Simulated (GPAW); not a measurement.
Runs of GPAW 26.7.0 on PtRh3. Symmetry: Pm-3m, No. 221, cubic system. Conventional cell: a = 3.840 Å, b = 3.840 Å, c = 3.840 Å, α = 90.00°, β = 90.00°, γ = 90.00°. Pt (site symmetry m-3m) has 12 Rh at 2.72 Å as nearest neighbours. Rh (site symmetry 4/mmm) has 4 Pt at 2.72 Å and 8 Rh at 2.72 Å as nearest neighbours. The cell comes from a database or a generator and needn't be the stable form of this composition.

```tsv
task	level	potentials or basis	spin	band path	band points	spin axis theta (degrees)	spin axis phi (degrees)	soc after scf	pressure (GPa)	V0 of scaled cells (Å³/atom)	B0 (GPa)
band structure	LDA	the program's PAW data sets (release 1.2.1) made for this functional, pw	off	GXMGRX,MR	100	-	-	-	-10.8	-	-
equation of state	LDA	the program's PAW data sets (release 1.2.1) made for this functional, pw	off	-	-	-	-	-	-	(a)	310
band structure	PBEsol	PAW data sets generated in the run's folder for this functional, pw	SOC, no magnetisation	GXMGRX,MR	100	0	0	second variation	-4.2	-	-
band structure	PBEsol	PAW data sets generated in the run's folder for this functional, pw	off	GXMGRX,MR	100	-	-	-	-4.2	-	-
equation of state	PBEsol	PAW data sets generated in the run's folder for this functional, pw	off	-	-	-	-	-	-	(b)	288
```

Alike in all rows: cell as given; k mesh 7 × 7 × 7; cutoff (eV) 600; smearing fermi-dirac 0.05 eV.

Problem. Estimate the missing entries.

Solution. (a) 13.63; (b) 13.95.

Caveats: spin-orbit coupling was added after a scalar SCF, so levels and gaps hold it while energy, forces, pressure and moments don't (some runs).

Not every run made on this cell is shown here.

Wall-clock times with 4 atoms in the input: LDA band structure, 3.4 min; PBEsol band structure (2 runs), 3.3 to 3.6 min each; LDA equation of state, 6.8 min; PBEsol equation of state, 7 min. They ran on one thread of Arm Neoverse V1 or Intel Xeon Platinum 8259CL (Skylake/Cascade Lake). This isn't a like-for-like benchmark. The hosts were shared with other jobs, which can slow a run.
